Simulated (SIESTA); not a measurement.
The system is MgSi.

```
CELL_PARAMETERS angstrom
2.90839 0.00000 0.00000
0.00000 2.90839 0.00000
0.00000 0.00000 4.10343
ATOMIC_POSITIONS crystal
Si 0.50000 0.50000 0.50000
Mg 0.00000 0.00000 0.00000
```

The cell comes from a database or a generator and needn't be the stable form of this composition.

```yaml
Program: SIESTA 5.4.2
Task: relaxation of cell and atoms
Functional: PBE
Potentials_or_basis: unnamed-code NC with PseudoDojo 0.4 standard (PBE files)
Basis: DZP (energy shift 0.003 Ry; two zetas on semicore shells)
Grid_cutoff: 800 Ry
Energy_shift: 0.003 Ry
k_mesh: 9 × 9 × 7
Occupations: fermi-dirac, width 0.05 eV
Spin: no spin polarisation
```

At the start: pressure 2.4 GPa; volume 17.35 Å³/atom.

Task: Where does the relaxation end?

Result: Over 7 steps the energy falls by 25.8 meV/atom and the volume is 18.41 Å³/atom (+6.1 %); space group P4/mmm (No. 123, to 0.05 Å).

The path:
```csv
step,energy change (eV),largest force (eV/Å),pressure (GPa),volume (Å³)
1,0.0000,0.0000,2.44,34.71
2,-0.0084,0.0000,1.71,34.91
3,-0.0472,0.0000,0.59,36.43
4,-0.0482,0.0000,-1.39,37.25
5,-0.0515,0.0000,-0.33,36.87
6,-0.0516,0.0000,-0.15,36.84
7,-0.0516,0.0000,-0.02,36.82
```

Final structure:
```cif
data_structure
_symmetry_space_group_name_H-M 'P 1'
_symmetry_Int_Tables_number 1
_cell_length_a 3.0445
_cell_length_b 3.0445
_cell_length_c 3.9722
_cell_angle_alpha 90.000
_cell_angle_beta 90.000
_cell_angle_gamma 90.000
_cell_volume 36.82
loop_
_atom_site_label
_atom_site_type_symbol
_atom_site_fract_x
_atom_site_fract_y
_atom_site_fract_z
_atom_site_occupancy
Si1 Si 0.50000 0.50000 0.50000 1
Mg1 Mg 0.00000 0.00000 0.00000 1
```

Caveat: the basis of atomic orbitals isn't converged, which shifts pressures, moduli and gaps.

Timing: the PBE cell relaxation behind this (2 atoms in its input) took 4.5 min of wall time on one thread of Arm Neoverse V2. The host was shared with other jobs.
